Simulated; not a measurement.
# FGeH₅OSSi: a spread of methods and bases

Aim: run FGeH₅OSSi under a spread of inputs, and see what each costs and gives.

Computed with an electronic-structure code, Gaussian basis. Level: the settings change from run to run.

**1. The geometry**

An earlier PBE0-D4 in a triple-zeta def2 set relaxation fixed the geometry.

10 atoms, charge 0, spin multiplicity 1.

Atoms are counted from 1 here; the program's logs count them from 0.

Bond lengths: O1–Si2 1.634 Å, O1–H6 0.959 Å, Si2–F3 1.598 Å, Si2–S4 2.097 Å, Si2–H7 1.476 Å, S4–Ge5 2.241 Å, Ge5–H8 1.533 Å, Ge5–H9 1.534 Å, Ge5–H10 1.532 Å. Angles: Si2–O1–H6 117.9°, O1–Si2–F3 107.4°, O1–Si2–S4 108.4°, O1–Si2–H7 113.5°, F3–Si2–S4 112.4°, F3–Si2–H7 106.1°, S4–Si2–H7 109.2°, Si2–S4–Ge5 98.4°, S4–Ge5–H8 109.7°, S4–Ge5–H9 104.0°, S4–Ge5–H10 109.7°, H8–Ge5–H9 110.9°, H8–Ge5–H10 111.4°, H9–Ge5–H10 110.9°.

Geometry (Å):

```mol
FGeH5OSSi
  3D, bonds by distance, orders not assigned

 10  9  0  0  0  0  0  0  0  0999 V2000
   -0.0099    1.5585    0.6170 O   0  0
    0.8183    0.2883    1.2263 Si  0  0
   -0.1227   -0.4218    2.3046 F   0  0
    1.3261   -0.9919   -0.3555 S   0  0
   -0.5673   -0.8159   -1.5417 Ge  0  0
   -0.5416    2.0798    1.2219 H   0  0
    2.0455    0.6771    1.9482 H   0  0
   -1.7745   -0.8624   -0.5983 H   0  0
   -0.5454   -2.0430   -2.4618 H   0  0
   -0.5455    0.4800   -2.3578 H   0  0
  1  2  8  0
  2  3  8  0
  2  4  8  0
  4  5  8  0
  1  6  8  0
  2  7  8  0
  5  8  8  0
  5  9  8  0
  5 10  8  0
M  END
```

**2. wPBEh/aug-cc-pVDZ**

Input file in.yaml:

```yaml
crystal:
  periodic: [false, false, false]
  atoms:
    - {symbol: O, position_ang: [-0.009925, 1.558547, 0.617047]}
    - {symbol: Si, position_ang: [0.818336, 0.288280, 1.226306]}
    - {symbol: F, position_ang: [-0.122721, -0.421775, 2.304618]}
    - {symbol: S, position_ang: [1.326096, -0.991907, -0.355488]}
    - {symbol: Ge, position_ang: [-0.567339, -0.815864, -1.541715]}
    - {symbol: H, position_ang: [-0.541559, 2.079770, 1.221936]}
    - {symbol: H, position_ang: [2.045528, 0.677051, 1.948226]}
    - {symbol: H, position_ang: [-1.774456, -0.862384, -0.598341]}
    - {symbol: H, position_ang: [-0.545396, -2.042986, -2.461772]}
    - {symbol: H, position_ang: [-0.545462, 0.479969, -2.357817]}
basis:
  gaussian: {orbitals: aug-cc-pVDZ}
hamiltonian: {xc: {name: wPBEh}}
output: {forces: true}
```

Run with:

```bash
dft run in.yaml --threads 4 --pin off --events-out ev --progress --plain --max-ram 10444MiB
```

The log of the run, shortened:

```text
Functional definition: wPBEh
  name "wPBEh"
  cite "Heyd, Scuseria & Ernzerhof, J. Chem. Phys. 118, 8207 (2003) doi:10.1063/1.1564060"
  cite "Krukau, Vydrov, Izmaylov & Scuseria, J. Chem. Phys. 125, 224106 (2006) doi:10.1063/1.2404663"
  cite "Heyd & Scuseria, J. Chem. Phys. 120, 7274 (2004) doi:10.1063/1.1668634"
  cite "Ernzerhof & Perdew, J. Chem. Phys. 109, 3313 (1998) doi:10.1063/1.476928"
  cite "Perdew, Burke & Ernzerhof, Phys. Rev. Lett. 77, 3865 (1996) doi:10.1103/PhysRevLett.77.3865"
  parent pbe
[...]
1813 factors; integrals over basis functions are off by at most 5.6e-4 eV
216 factors; integrals over basis functions are off by at most 7.2e-7 eV
[...]
mean field -80062.70103526 eV, -2942.2499945978 hartree, gradient 5.8e-5 eV, S^2 0.000000; 0 other end points of the search recorded, 0 dependent functions left out
[...]
reference -80062.70111281 eV, -2942.2499974478 hartree; 42, 42 occupied and 139, 139 virtual orbitals, 1813 factors
Total energy: -80062.70111281 eV, -2942.2499974478 hartree
Atom 0 at    -0.009925     1.558547     0.617047 Å, force    -0.660151     0.990744    -0.563896 eV/Å
Atom 1 at     0.818336     0.288280     1.226306 Å, force     1.403170    -0.123066    -0.302149 eV/Å
Atom 2 at    -0.122721    -0.421775     2.304618 Å, force    -0.955703    -0.693146     1.063834 eV/Å
Atom 3 at     1.326096    -0.991907    -0.355488 Å, force     0.282062    -0.276292    -0.212975 eV/Å
Atom 4 at    -0.567339    -0.815864    -1.541715 Å, force    -0.182989    -0.003045    -0.142267 eV/Å
Atom 5 at    -0.541559     2.079770     1.221936 Å, force    -0.043287     0.050460     0.064302 eV/Å
Atom 6 at     2.045528     0.677051     1.948226 Å, force     0.177817     0.053810     0.106478 eV/Å
Atom 7 at    -1.774456    -0.862384    -0.598341 Å, force    -0.037307    -0.004780     0.038457 eV/Å
Atom 8 at    -0.545396    -2.042986    -2.461772 Å, force     0.008108    -0.043631    -0.026472 eV/Å
Atom 9 at    -0.545462     0.479969    -2.357817 Å, force     0.008282     0.048946    -0.025313 eV/Å
Dipole moment:    -0.234021     0.278238    -0.058220 e Å
```

It took 5 s on 4 threads of Intel Xeon at 2.80GHz, shared host; peak memory 0.73 GiB.

Largest force 1.589 eV/Å, dipole 1.77 D.

**3. PBE-QIDH/STO-3G**

Options: high accuracy.

Changes to in.yaml since step 2:

```diff
@@ -14,4 +14,5 @@
 basis:
-  gaussian: {orbitals: aug-cc-pVDZ}
-hamiltonian: {xc: {name: wPBEh}}
+  gaussian: {orbitals: STO-3G}
+hamiltonian: {xc: {name: PBE-QIDH}}
+accuracy: high
 output: {forces: true}
```

The command is unchanged.

The log of the run, shortened:

```text
Functional definition: PBE-QIDH
  name "PBE-QIDH"
  cite "Brémond, Sancho-García, Pérez-Jiménez & Adamo, J. Chem. Phys. 141, 031101 (2014) doi:10.1063/1.4890314"
  cite "Perdew, Burke & Ernzerhof, Phys. Rev. Lett. 77, 3865 (1996) doi:10.1103/PhysRevLett.77.3865"
[...]
976 factors; integrals over basis functions are off by at most 2.0e-8 eV
[...]
mean field -79114.04361362 eV, -2907.3874773759 hartree, gradient 8.4e-8 eV, S^2 0.000000; 0 other end points of the search recorded, 0 dependent functions left out
21 core orbitals not correlated: weight in the atoms' cores, before any rotation towards them, 1.000 or more for the frozen orbitals, at most 0.000 for the correlated occupied ones
reference -79114.04361438 eV, -2907.3874774036 hartree; 21, 21 occupied and 9, 9 virtual orbitals, 976 factors
second order -4.58369721 eV of doubles, -0.00000000 eV of singles
[...]
Atom 0 at    -0.009925     1.558547     0.617047 Å, force     0.594246    -0.103086    -2.808812 eV/Å
Atom 1 at     0.818336     0.288280     1.226306 Å, force     1.753910    -0.054168     0.741217 eV/Å
Atom 2 at    -0.122721    -0.421775     2.304618 Å, force    -0.723604    -0.557258     0.751915 eV/Å
Atom 3 at     1.326096    -0.991907    -0.355488 Å, force    -0.926534     0.180296    -0.604371 eV/Å
Atom 4 at    -0.567339    -0.815864    -1.541715 Å, force    -0.223326    -0.142152    -0.268226 eV/Å
Atom 5 at    -0.541559     2.079770     1.221936 Å, force    -0.942560     0.788589     1.879724 eV/Å
Atom 6 at     2.045528     0.677051     1.948226 Å, force    -0.655640    -0.161562    -0.486986 eV/Å
Atom 7 at    -1.774456    -0.862384    -0.598341 Å, force     1.458664     0.072288    -1.290352 eV/Å
Atom 8 at    -0.545396    -2.042986    -2.461772 Å, force    -0.180905     1.633873     1.109888 eV/Å
Atom 9 at    -0.545462     0.479969    -2.357817 Å, force    -0.154251    -1.656821     0.976003 eV/Å
Dipole moment:    -0.173893     0.193056     0.116587 e Å
```

It took 4.1 s on 4 threads of Intel Xeon at 2.80GHz, shared host.

Largest force 2.873 eV/Å, dipole 1.37 D.

**4. PBE-QIDH/6-31G***

Set apart from the defaults: finite nuclei, a point charge of 1.00 e beside it, the search for lower states set to light.

Changes to in.yaml since step 3:

```diff
@@ -14,5 +14,5 @@
 basis:
-  gaussian: {orbitals: STO-3G}
+  gaussian: {orbitals: "6-31G*", nuclear_model: gaussian, point_charges: [{charge: 1.00, position_ang: [6.789, 0.731, -0.184]}]}
 hamiltonian: {xc: {name: PBE-QIDH}}
-accuracy: high
+scf: {lower_state_search: light}
 output: {forces: true}
```

The command is unchanged.

The log of the run, shortened:

```text
Functional definition: PBE-QIDH
  name "PBE-QIDH"
  cite "Brémond, Sancho-García, Pérez-Jiménez & Adamo, J. Chem. Phys. 141, 031101 (2014) doi:10.1063/1.4890314"
  cite "Perdew, Burke & Ernzerhof, Phys. Rev. Lett. 77, 3865 (1996) doi:10.1103/PhysRevLett.77.3865"
[...]
1052 factors; integrals over basis functions are off by at most 7.2e-4 eV
[...]
mean field -80028.20359489 eV, -2940.9822370474 hartree, gradient 3.0e-6 eV, S^2 0.000000; 0 other end points of the search recorded, 0 dependent functions left out
21 core orbitals not correlated: weight in the atoms' cores, before any rotation towards them, 1.000 or more for the frozen orbitals, at most 0.000 for the correlated occupied ones
reference -80028.20360787 eV, -2940.9822375245 hartree; 21, 21 occupied and 71, 71 virtual orbitals, 1052 factors
second order -24.72512181 eV of doubles, -0.00000000 eV of singles
[...]
Atom 0 at    -0.009925     1.558547     0.617047 Å, force     0.143555     0.068104    -0.248852 eV/Å
Atom 1 at     0.818336     0.288280     1.226306 Å, force    -0.085172    -0.204493     0.084490 eV/Å
Atom 2 at    -0.122721    -0.421775     2.304618 Å, force     0.004302    -0.069978     0.085438 eV/Å
Atom 3 at     1.326096    -0.991907    -0.355488 Å, force     0.084462     0.175187     0.121549 eV/Å
Atom 4 at    -0.567339    -0.815864    -1.541715 Å, force    -0.235817    -0.029916    -0.185548 eV/Å
Atom 5 at    -0.541559     2.079770     1.221936 Å, force    -0.142722     0.071961     0.087669 eV/Å
Atom 6 at     2.045528     0.677051     1.948226 Å, force     0.056689    -0.008387    -0.075973 eV/Å
Atom 7 at    -1.774456    -0.862384    -0.598341 Å, force     0.124716     0.003814     0.010591 eV/Å
Atom 8 at    -0.545396    -2.042986    -2.461772 Å, force     0.045375     0.058128     0.068784 eV/Å
Atom 9 at    -0.545462     0.479969    -2.357817 Å, force     0.054639    -0.038044     0.063090 eV/Å
Dipole moment:    -0.536596     0.325689    -0.020518 e Å
```

Run time: 4.6 s. Hardware: 4 threads of Intel Xeon at 2.80GHz, shared host; peak memory 0.31 GiB.

Largest force 0.302 eV/Å, dipole 3.02 D.

**5. PBEsol/aug-cc-pVTZ**

Set apart from the defaults: coordinates scaled by 1.05, D3(BJ) dispersion, high accuracy, the search for lower states set to full.

Input file in.yaml:

```yaml
crystal:
  periodic: [false, false, false]
  atoms:
    - {symbol: O, position_ang: [-0.010421, 1.636474, 0.647899]}
    - {symbol: Si, position_ang: [0.859253, 0.302694, 1.287622]}
    - {symbol: F, position_ang: [-0.128857, -0.442863, 2.419848]}
    - {symbol: S, position_ang: [1.392400, -1.041502, -0.373262]}
    - {symbol: Ge, position_ang: [-0.595706, -0.856657, -1.618800]}
    - {symbol: H, position_ang: [-0.568637, 2.183758, 1.283033]}
    - {symbol: H, position_ang: [2.147804, 0.710903, 2.045637]}
    - {symbol: H, position_ang: [-1.863179, -0.905503, -0.628258]}
    - {symbol: H, position_ang: [-0.572666, -2.145136, -2.584861]}
    - {symbol: H, position_ang: [-0.572735, 0.503967, -2.475708]}
basis:
  gaussian: {orbitals: aug-cc-pVTZ}
hamiltonian: {xc: {name: PBEsol}, dispersion: d3bj}
accuracy: high
scf: {lower_state_search: full}
output: {forces: true}
```

Launched as before.

The log of the run, shortened:

```text
Functional definition: PBEsol
  name "PBEsol"
  cite "Perdew et al., Phys. Rev. Lett. 100, 136406 (2008) doi:10.1103/PhysRevLett.100.136406"
  cite "Perdew, Burke & Ernzerhof, Phys. Rev. Lett. 77, 3865 (1996) doi:10.1103/PhysRevLett.77.3865"
  parent pbesol
[...]
5678 factors; integrals over basis functions are off by at most 3.9e-9 eV
[...]
mean field -79974.69983559 eV, -2939.0160101592 hartree, gradient 8.4e-8 eV, S^2 0.000000; 0 other end points of the search recorded, 0 dependent functions left out
[...]
reference -79974.69984381 eV, -2939.0160104615 hartree; 42, 42 occupied and 324, 324 virtual orbitals, 5678 factors
Total energy: -79974.81433416 eV, -2939.0202179043 hartree
Atom 0 at    -0.010421     1.636474     0.647899 Å, force    -0.006546    -0.439786     1.286159 eV/Å
Atom 1 at     0.859253     0.302694     1.287622 Å, force    -0.774141     0.134404    -0.044491 eV/Å
Atom 2 at    -0.128857    -0.442863     2.419848 Å, force     0.907454     0.687489    -1.055462 eV/Å
Atom 3 at     1.392400    -1.041502    -0.373262 Å, force    -1.195195     0.871726     0.400870 eV/Å
Atom 4 at    -0.595706    -0.856657    -1.618800 Å, force     0.071395    -0.001917     0.099724 eV/Å
Atom 5 at    -0.568637     2.183758     1.283033 Å, force     0.919530    -0.984491    -0.816563 eV/Å
Atom 6 at     2.147804     0.710903     2.045637 Å, force    -0.767591    -0.256724    -0.443483 eV/Å
Atom 7 at    -1.863179    -0.905503    -0.628258 Å, force     0.796275     0.030718    -0.576410 eV/Å
Atom 8 at    -0.572666    -2.145136    -2.584861 Å, force     0.030674     0.775740     0.611124 eV/Å
Atom 9 at    -0.572735     0.503967    -2.475708 Å, force     0.018146    -0.817160     0.538533 eV/Å
Dipole moment:    -0.218311     0.270909    -0.096061 e Å
```

Run time: 38 s. Hardware: 4 threads of Intel Xeon at 2.80GHz, shared host; peak memory 4.4 GiB.

Largest force 1.575 eV/Å, dipole 1.73 D.

(Continued in part 2 of 2.)
